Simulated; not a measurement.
# WS₂ with one Li guest: a guest moving over a lattice plane, part 2 of 4

How does the energy of WS₂ with one Li guest (13 atoms in the cell, cell charge +1) change over two coordinates at once? A grid of runs gives the map.

DFT PBE, scalar-relativistic, plane waves, PAW.

### Step 6. The run at (3/6, 2/6) of the map's two axes

Contents of input.yaml:

```yaml
crystal:
  lattice:
    - [3.1879684138, 0.0, 0.0]
    - [-1.5939842069, 2.7608616328, 0.0]
    - [0.0, 0.0, 37.7502870731]
  atoms:
    - { symbol: W, position: [0.6666666667, 0.3333333333, 0.4023827661] }
    - { symbol: W, position: [0.6666666667, 0.3333333333, 0.793460826] }
    - { symbol: W, position: [0.3333333333, 0.6666666667, 0.206539174] }
    - { symbol: W, position: [0.3333333333, 0.6666666667, 0.5976172339] }
    - { symbol: S, position: [0.6666666667, 0.3333333333, 0.1649205796] }
    - { symbol: S, position: [0.6666666667, 0.3333333333, 0.5560000554] }
    - { symbol: S, position: [0.3333333333, 0.6666666667, 0.3607654173] }
    - { symbol: S, position: [0.3333333333, 0.6666666667, 0.7518408643] }
    - { symbol: S, position: [0.6666666667, 0.3333333333, 0.2481591357] }
    - { symbol: S, position: [0.6666666667, 0.3333333333, 0.6392345827] }
    - { symbol: S, position: [0.3333333333, 0.6666666667, 0.4439999446] }
    - { symbol: S, position: [0.3333333333, 0.6666666667, 0.8350794204] }
    - { symbol: Li, position: [0.3333333333, 0.1666666667, -0.1267941593] }
total_charge: 1
basis:
  ecutwfc: 420
kpoints:
  mp_grid: { grid: [9, 9, 1] }
hamiltonian:
  xc: pbe
  pseudopotentials: { kind: paw, paw: { folder: soft_1 } }
scf:
  occupations: { method: gaussian, width: 0.05 }
output:
  forces: true
  stress: true
  eigenvalues: true
  write_density: true
  write_potential: true
  elf: true
  volumetric_format: npy
```

Run with:

```console
$ dft run input.yaml --threads 4 --pin off --max-ram 8192MiB --backend cpu --events-out ev --progress --plain --runs-dir out
```

The log of the run:

```text
Warning: RAYON_NUM_THREADS=4 ignored (pool sized by the plan → 4); use --threads N
Engine: dft, x86_64-unknown-linux-gnu
Pseudopotentials: kind: paw
Pseudopotential: W, paw, valence charge 14, recommended cutoff 420 eV (normal), <dir>
Pseudopotential: S, paw, valence charge 6, recommended cutoff 420 eV (normal), <dir>
Pseudopotential: Li, paw, valence charge 3, recommended cutoff 420 eV (normal), <dir>
Functional definition: PBE
  parameter kappa = 0.804
  parameter beta = 0.06672455060314922
  exchange = pbe_x(kappa = kappa, mu = beta*pi^2/3)
  correlation = pbe_c(beta = beta)
Crystal: 13 atoms, lattice volume = 332.261 Å³
Basis set: ecut = 420 eV, 6547 PW (Γ), exchange–correlation on 48×48×512 points (8 copies of the dense FFT grid, shifted against one another)
Bands: 66, of which v1, the nominal top of the filled ones, is band 53 counted from 1 (52 counted from 0)
Symmetry: 2 space group operations
Space group: Cm (ITA 8), of the structure as read, at distance tolerance 6.9e-5 Å
k-points: 25 of 81 (time reversal used)
Non-local potential: W, projectors of the file, l = 0: 3, l = 1: 2, l = 2: 2, l = 3: 1
Non-local potential: S, projectors of the file, l = 0: 2, l = 1: 2, l = 2: 1
Non-local potential: Li, projectors of the file, l = 0: 3, l = 1: 2, l = 2: 1
PAW form: soft (Blöchl's): semilocal exchange-correlation on the pseudo side does not see the compensation charge
PAW one-centre angular grid: W, 590 points (default); XC on 64 Gauss nodes
PAW one-centre angular grid: S, 110 points (default); XC on 64 Gauss nodes
PAW one-centre angular grid: Li, 110 points (default); XC on 96 Gauss nodes
Initial wavefunctions: pseudopotential atomic-orbital guess
Functional: x = pbe(κ = 0.804, μ = 0.2195149727645171), c = pbe(β = 0.06672455060314922)
SCF iter   1: F=—  HF=-49029.611059 eV  |F-HF|=—  |Δ(HF+E_count)|=         —  Δρ=1.52e-1  dr2=6.06e3  ethr=3.10e-3  ⟨swp⟩=19.8  Hψ=13324  notcnv=0  defer=15
preconditioner: auto → LDOS  [metal: Δε(μ)=0.024 eV  Ē_g=8.876 eV  σ=0.050 eV  W_gap=0.26  n_scr=26 (ndim 8)  ℏωp=17.3 eV  f_vac=0.284  D(μ)=6.84/eV (n_scr^D=22)  β→1.0]
SCF iter   2: F=—  HF=-53228.010158 eV  |F-HF|=—  |Δ(HF+E_count)|=    4.20e3  Δρ=8.17e-1  dr2=2.32e5  ethr=3.10e-3  ⟨swp⟩=43.1  Hψ=72710  notcnv=0  defer=264  recentre
SCF iter   3: F=—  HF=-49030.848478 eV  |F-HF|=—  |Δ(HF+E_count)|=    4.20e3  Δρ=1.42e-1  dr2=4.85e3  ethr=3.10e-3  ⟨swp⟩=25.4  Hψ=37447  notcnv=0  defer=148
SCF iter   4: F=—  HF=-49003.311399 eV  |F-HF|=—  |Δ(HF+E_count)|=    2.75e1  Δρ=9.83e-2  dr2=6.30e2  ethr=3.10e-3  ⟨swp⟩=12.7  Hψ=7984  notcnv=0  defer=143
SCF iter   5: F=—  HF=-48989.268624 eV  |F-HF|=—  |Δ(HF+E_count)|=    1.40e1  Δρ=3.58e-2  dr2=5.06e1  ethr=3.10e-3  ⟨swp⟩=14.5  Hψ=9690  notcnv=0  defer=145
SCF iter   6: F=—  HF=-48985.331974 eV  |F-HF|=—  |Δ(HF+E_count)|=    3.94e0  Δρ=3.37e-2  dr2=3.59e1  ethr=3.10e-3  ⟨swp⟩=6.7  Hψ=3957  notcnv=0  defer=147
SCF iter   7: F=—  HF=-48987.299056 eV  |F-HF|=—  |Δ(HF+E_count)|=    1.97e0  Δρ=6.62e-2  dr2=1.16e3  ethr=3.10e-3  ⟨swp⟩=11.0  Hψ=6751  notcnv=0  defer=150  recentre
SCF iter   8: F=—  HF=-48982.419845 eV  |F-HF|=—  |Δ(HF+E_count)|=    4.88e0  Δρ=2.01e-2  dr2=1.17e1  ethr=3.10e-3  ⟨swp⟩=9.0  Hψ=4774  notcnv=0  defer=141
SCF iter   9: F=—  HF=-48982.431136 eV  |F-HF|=—  |Δ(HF+E_count)|=   1.13e-2  Δρ=3.35e-2  dr2=2.92e2  ethr=3.10e-3  ⟨swp⟩=8.4  Hψ=3995  notcnv=0  defer=180  recentre
SCF iter  10: F=—  HF=-48981.561855 eV  |F-HF|=—  |Δ(HF+E_count)|=   8.69e-1  Δρ=2.34e-2  dr2=1.94e1  ethr=3.10e-3  ⟨swp⟩=8.9  Hψ=4587  notcnv=0  defer=135
SCF iter  11: F=—  HF=-48980.359936 eV  |F-HF|=—  |Δ(HF+E_count)|=    1.20e0  Δρ=1.32e-2  dr2=8.16e0  ethr=3.10e-3  ⟨swp⟩=5.7  Hψ=3366  notcnv=0  defer=135
SCF iter  12: F=—  HF=-48981.784349 eV  |F-HF|=—  |Δ(HF+E_count)|=    1.42e0  Δρ=3.19e-2  dr2=2.66e2  ethr=3.10e-3  ⟨swp⟩=6.2  Hψ=4410  notcnv=0  defer=165  recentre
SCF iter  13: F=—  HF=-48980.328616 eV  |F-HF|=—  |Δ(HF+E_count)|=    1.46e0  Δρ=1.33e-2  dr2=4.31e1  ethr=3.10e-3  ⟨swp⟩=5.4  Hψ=2873  notcnv=0  defer=132
SCF iter  14: F=—  HF=-48980.185861 eV  |F-HF|=—  |Δ(HF+E_count)|=   1.43e-1  Δρ=9.82e-3  dr2=1.33e1  ethr=3.10e-3  ⟨swp⟩=5.7  Hψ=2796  notcnv=0  defer=139
SCF iter  15: F=—  HF=-48979.938807 eV  |F-HF|=—  |Δ(HF+E_count)|=   2.47e-1  Δρ=5.45e-3  dr2=2.29e0  ethr=3.10e-3  ⟨swp⟩=4.7  Hψ=2626  notcnv=0  defer=134
SCF iter  16: F=—  HF=-48979.871235 eV  |F-HF|=—  |Δ(HF+E_count)|=   6.76e-2  Δρ=4.13e-3  dr2=8.12e-1  ethr=2.16e-3  ⟨swp⟩=2.6  Hψ=1941  notcnv=0  defer=144
SCF iter  17: F=—  HF=-48979.831463 eV  |F-HF|=—  |Δ(HF+E_count)|=   3.98e-2  Δρ=2.56e-3  dr2=3.04e-1  ethr=7.66e-4  ⟨swp⟩=3.7  Hψ=2238  notcnv=0  defer=160
SCF iter  18: F=—  HF=-48979.813125 eV  |F-HF|=—  |Δ(HF+E_count)|=   1.83e-2  Δρ=2.25e-3  dr2=8.17e-2  ethr=2.86e-4  ⟨swp⟩=4.9  Hψ=2524  notcnv=0  defer=164
SCF iter  19: F=—  HF=-48979.805291 eV  |F-HF|=—  |Δ(HF+E_count)|=   7.83e-3  Δρ=8.74e-4  dr2=2.54e-2  ethr=7.70e-5  ⟨swp⟩=3.0  Hψ=2392  notcnv=0  defer=164
SCF iter  20: F=—  HF=-48979.805683 eV  |F-HF|=—  |Δ(HF+E_count)|=   3.92e-4  Δρ=9.40e-4  dr2=1.57e-1  ethr=2.40e-5  ⟨swp⟩=2.2  Hψ=2314  notcnv=0  defer=165  recentre
SCF iter  21: F=—  HF=-48979.804841 eV  |F-HF|=—  |Δ(HF+E_count)|=   8.42e-4  Δρ=4.66e-4  dr2=1.03e-2  ethr=2.40e-5  ⟨swp⟩=2.2  Hψ=1817  notcnv=0  defer=165
SCF iter  22: F=—  HF=-48979.804727 eV  |F-HF|=—  |Δ(HF+E_count)|=   1.14e-4  Δρ=3.20e-4  dr2=1.25e-2  ethr=9.69e-6  ⟨swp⟩=2.3  Hψ=1749  notcnv=0  defer=164
SCF iter  23: F=—  HF=-48979.804654 eV  |F-HF|=—  |Δ(HF+E_count)|=   7.35e-5  Δρ=2.30e-4  dr2=1.01e-2  ethr=9.69e-6  ⟨swp⟩=1.8  Hψ=1535  notcnv=0  defer=164
SCF iter  24: F=—  HF=-48979.804595 eV  |F-HF|=—  |Δ(HF+E_count)|=   5.86e-5  Δρ=1.05e-4  dr2=1.54e-3  ethr=9.50e-6  ⟨swp⟩=1.8  Hψ=1540  notcnv=0  defer=163
SCF iter  25: F=—  HF=-48979.804575 eV  |F-HF|=—  |Δ(HF+E_count)|=   2.03e-5  Δρ=4.04e-5  dr2=1.83e-4  ethr=1.46e-6  ⟨swp⟩=2.1  Hψ=1911  notcnv=0  defer=162
SCF iter  26: F=—  HF=-48979.804583 eV  |F-HF|=—  |Δ(HF+E_count)|=   8.38e-6  Δρ=1.87e-5  dr2=6.13e-6  ethr=1.72e-7  ⟨swp⟩=1.9  Hψ=1815  notcnv=0  defer=162
SCF iter  27: F=—  HF=-48979.804491 eV  |F-HF|=—  |Δ(HF+E_count)|=   9.25e-5  Δρ=7.34e-6  dr2=1.49e-6  ethr=5.78e-9  ⟨swp⟩=2.9  Hψ=2344  notcnv=0  defer=162
SCF iter  28: F=—  HF=-48979.804491 eV  |F-HF|=—  |Δ(HF+E_count)|=   1.58e-7  Δρ=3.69e-6  dr2=2.98e-7  ethr=1.40e-9  ⟨swp⟩=2.3  Hψ=2054  notcnv=0  defer=162
SCF iter  29: F=-48979.804491 eV  HF=-48979.804491 eV  |F-HF|=1.37e-9  |Δ(HF+E_count)|=   2.48e-8  Δρ=1.32e-6  dr2=1.75e-8  ethr=9.43e-11  ⟨swp⟩=35.8  Hψ=22914  notcnv=0
SCF 1 converged in 29 iterations: F = -48979.804491 eV  dr2 = 1.75e-8
WARN: The output density's exchange-correlation potential varies sharply where the density is thin. Do not read a vacuum level from v_tot or v_xc, or from such a field of the output density. On a cell that repeats whose density bears no net charge and no dipole along the vacuum's axis use v_es (v_loc + v_h of the components); under efield.dipole_correction with no amplitude use v_es + v_field, which holds any external_charges[].barrier, or the levels of the report's work_function block, which leave it out; under a non-zero efield.amplitude the vacuum is tilted and has no level; on a cell that repeats and bears such a dipole with no correction it is tilted too, and efield.dipole_correction with no amplitude gives each side of its ramp a level where efield: is served; in a cell that repeats whose density bears a net charge (total_charge, or a fill off its count) it is curved and has none; of a slab under crystal.periodic whose density bears no net charge use v_es, which has a level on each side, short of where the two are joined; of another it falls or rises all the way out and has none; of a slab beside external_charges read slab_vacuum_level instead, which it has where they leave it neutral. The grid or the basis barely resolves most such structure, and the values can differ between equally converged runs; as a rule a tighter scf.convergence.dr2_threshold does not remove it. Where the density itself ripples (under the LDA too) a higher basis.ecutwfc lessens it. The files hold the spikes' plane waves up to the density's cutoff. Files: v_tot_of_output_density and the like, and their columns of v_z.tsv (output.write_potential); v_xc_of_output_density and the like, and their columns of v_comp_z.tsv (output.write_potential_components). Measured: with its Gaussian average of σ = 0.25 Å subtracted twice, the exchange-correlation potential is over 0.1 eV at 86 of the grid points where the equally averaged density (valence and model cores) is under 1e-3 e/Å³, and 0.206 eV at the most among them, at an averaged density of 8.7e-8 e/Å³. The input density's (outcome.potential() and, of a run that writes arrays, v_tot and v_xc) is over 0.1 eV, so measured, at 14 points of its own thin density, 0.134 eV at the most. See output.write_potential in the manual, Limitations
SCF converged after 29 iterations
Free energy (F): -48979.804491 eV
Harris-Foulkes:  -48979.804491 eV  (|F-HF|=1.37e-9)
Internal energy: -48979.796047 eV  (E = F + TS)
E sigma→0 (E₀):  -48979.800269 eV
Entropy (-TS):   -0.008444 eV (-0.650 meV/atom)
Fermi energy:    5.070052 eV
--- Per-component energies (eV) ---
  E_band       = -1481.562678
  E_kinetic    = 2537.408391
  E_local      = -45023.288002  (includes V_loc(G=0)·N_el)
  E_nonlocal   = 154.489204
  E_hartree    = 21589.362045
  E_xc         = -1782.265293
  E_vxc        = -1587.641953  (∫ρ·V_xc dr)
  E_paw        = -39201.764091  (= ΣΔE_a)
  E_vpaw       = -741.266525  (= ΣTr[D̂ρ^β])
  E_aug_tail   = 0.000878  (compensation charges beyond the density's cutoff)
  E_ewald      = 12746.260822
  E_smearing   = -0.008444  (= −TS)
  E_closure    = 0.000000  (closes the sum)
  E_deformation_potential = 11.875159  (in the stress; not in F)
  Σ components = -48979.804491   (vs F -48979.804491, Δ=0.00e0)
--- Forces (eV/Å), atoms counted from 1 ---
  atom   1  W     -0.00010401    -0.00006005     0.01641346
  atom   2  W     -0.06087615    -0.03514686    -1.06791866
  atom   3  W      0.00000285     0.00000165    -0.05693838
  atom   4  W     -0.00001527    -0.00000882    -0.02962025
  atom   5  S     -0.00000390    -0.00000225     0.10161503
  atom   6  S     -0.00021975    -0.00012688     0.13081294
  atom   7  S      0.00007095     0.00004096     0.14788032
  atom   8  S     -0.03730930    -0.02154053    -0.18896464
  atom   9  S      0.00000131     0.00000076    -0.12177470
  atom  10  S      0.00021967     0.00012683    -0.11699900
  atom  11  S      0.00003214     0.00001856    -0.16222526
  atom  12  S     -0.05649873    -0.03261956     0.00302781
  atom  13  Li     0.15469971     0.08931592     1.34468654
  max |Σ_I F_I| component: 4.78e-6 eV/Å
--- Stress (GPa, compression-positive) ---
        2.267523      -0.396388       0.210408
       -0.396388       2.725232       0.121479
        0.210408       0.121479       1.073573
  P = ⅓ Tr σ = 2.0221 GPa (20.221 kbar)
--- Band table (eV; the first three rows and the last of 25) ---
  k-point 0: bands = ["-70.4742", "-68.8352", "-68.7951", "-68.7191", "-42.7054", "-34.7731", "-34.5762", "-34.5542", "-33.0768", "-33.0431", "-32.9639", "-32.9124", "-32.9124", "-32.8673", "-32.8673", "-32.7907", "-32.7907", "-11.7718", "-9.8442", "-9.4333", "-9.3682", "-9.2489", "-7.8021", "-7.7306", "-7.5937", "-3.3278", "-1.0377", "-0.9338", "-0.7837", "0.3466", "0.4784", "0.7153", "1.6313", "1.7083", "2.4147", "2.4147", "2.4705", "2.4705", "2.5657", "2.5657", "3.0297", "3.2242", "3.4074", "3.6216", "3.6377", "3.6377", "3.6916", "3.6916", "3.7961", "3.7961", "5.1628", "5.3534", "5.4632", "5.4989", "5.5203", "5.8975", "6.4892", "6.4957", "8.1344", "8.1344", "8.1943", "8.1943", "8.2938", "8.2938", "8.3019", "8.3019"]
  k-point 1: bands = ["-70.4723", "-68.8333", "-68.7932", "-68.7172", "-42.7043", "-34.7664", "-34.6120", "-34.5665", "-33.0699", "-33.0362", "-32.9570", "-32.9511", "-32.9214", "-32.9060", "-32.8763", "-32.8294", "-32.7998", "-11.5903", "-9.7522", "-9.2342", "-9.1689", "-9.0495", "-7.7296", "-7.6588", "-7.5228", "-3.1231", "-0.8006", "-0.6963", "-0.5456", "-0.1912", "0.3967", "0.5755", "1.4165", "1.5449", "1.9216", "1.9782", "2.0758", "2.5346", "2.6109", "2.6672", "2.6723", "2.7636", "2.8337", "3.1678", "3.3396", "3.3939", "3.4993", "3.8962", "4.0194", "4.1950", "5.0600", "5.1584", "5.2111", "5.3505", "5.7114", "6.0711", "6.2591", "6.6319", "7.8614", "7.9527", "8.0132", "8.0739", "8.1211", "8.1233", "8.1857", "8.2025"]
  k-point 2: bands = ["-70.4675", "-68.8285", "-68.7884", "-68.7124", "-42.7016", "-34.7518", "-34.7065", "-34.5900", "-33.0522", "-33.0480", "-33.0186", "-33.0028", "-32.9442", "-32.9394", "-32.9262", "-32.8991", "-32.8225", "-11.1028", "-9.4951", "-8.6917", "-8.6262", "-8.5066", "-7.5338", "-7.4647", "-7.3311", "-2.6573", "-1.3427", "-0.3170", "-0.2331", "-0.1536", "-0.0089", "0.5084", "0.9764", "1.0380", "1.1459", "1.1642", "1.3430", "1.6728", "1.7620", "1.8996", "2.7180", "2.7381", "2.7935", "2.8975", "3.1145", "3.1719", "3.2761", "3.7263", "3.8563", "4.0379", "4.5688", "4.6394", "4.7594", "5.0498", "5.7122", "6.2652", "6.6348", "7.2037", "7.5014", "7.6634", "7.8345", "7.8506", "7.8966", "8.0083", "8.2480", "8.3656"]
  k-point 24: bands = ["-70.4574", "-68.8185", "-68.7784", "-68.7024", "-42.6971", "-34.8783", "-34.7020", "-34.6779", "-33.2234", "-33.1781", "-33.1013", "-33.0155", "-33.0128", "-32.9819", "-32.9677", "-32.9028", "-32.8911", "-9.8854", "-8.7350", "-7.2758", "-7.2090", "-7.0957", "-7.0373", "-6.9737", "-6.8413", "-3.3585", "-2.0746", "-1.3643", "-0.9649", "-0.8998", "-0.7803", "-0.3926", "0.0541", "0.1192", "0.2460", "0.5696", "0.9469", "1.0267", "1.1642", "1.3036", "1.8470", "1.9097", "2.0306", "2.7234", "3.1368", "3.1981", "3.2113", "3.2779", "3.3259", "3.4628", "4.6828", "4.7458", "4.8598", "5.6392", "6.2027", "6.9102", "7.1652", "7.9241", "7.9742", "7.9886", "8.0789", "8.6034", "8.6629", "8.7629", "9.3738", "9.4298"]
```

Wall time 63 s (4 threads of AMD EPYC 7R13 (Zen 3), shared host); peak memory 1 GiB.

The maps below are laid out on this run's own conventional cell (a, b, c = 5.522, 3.188, 37.750 Å).

Density in a lattice plane of the grid's cell (edges 5.52 and 37.75 Å, at 0.000 of the third edge), which holds W and S and Li.

Ten even steps from '0' (0.00 e/Å³) to '9' (5.73 e/Å³):
```
000000
000000
000010
019100
000100
000000
001000
000191
001100
000000
000110
019100
000010
000000
010100
000191
002000
000000
000000
000000
```
Columns run along the first of these edges and rows up along the second, over one cell in 6 and 20 even steps from the bottom left corner. Atoms in the plane (fractional): W at (0.33, 0.40), W at (0.33, 0.79), W at (0.67, 0.21), W at (0.67, 0.60), S at (0.33, 0.16), S at (0.33, 0.56), S at (0.67, 0.36), S at (0.67, 0.75), S at (0.33, 0.25), S at (0.33, 0.64), S at (0.67, 0.44), S at (0.67, 0.84), Li at (0.17, 0.87).

ELF in the same plane.

Ten even steps from '0' (0.00) to '9' (0.85):
```
000000
101213
000988
543334
011908
000000
096911
532304
091911
000000
011919
540323
001969
001000
080911
543334
099900
001000
000000
000000
```
Columns run along the first of these edges and rows up along the second, over one cell in 6 and 20 even steps from the bottom left corner. Atoms in the plane (fractional): W at (0.33, 0.40), W at (0.33, 0.79), W at (0.67, 0.21), W at (0.67, 0.60), S at (0.33, 0.16), S at (0.33, 0.56), S at (0.67, 0.36), S at (0.67, 0.75), S at (0.33, 0.25), S at (0.33, 0.64), S at (0.67, 0.44), S at (0.67, 0.84), Li at (0.17, 0.87).

Both are smooth fields of the valence electrons: close to the nuclei they are not physical.

Outside the cores ELF peaks at 0.95 beside S, off the lines to its neighbours, 0.8 Å from S; 0.87 on the S–W line, 0.8 Å from S; 0.87 in the shell around S, 0.8 Å from S.

[end of part 2 of 4]
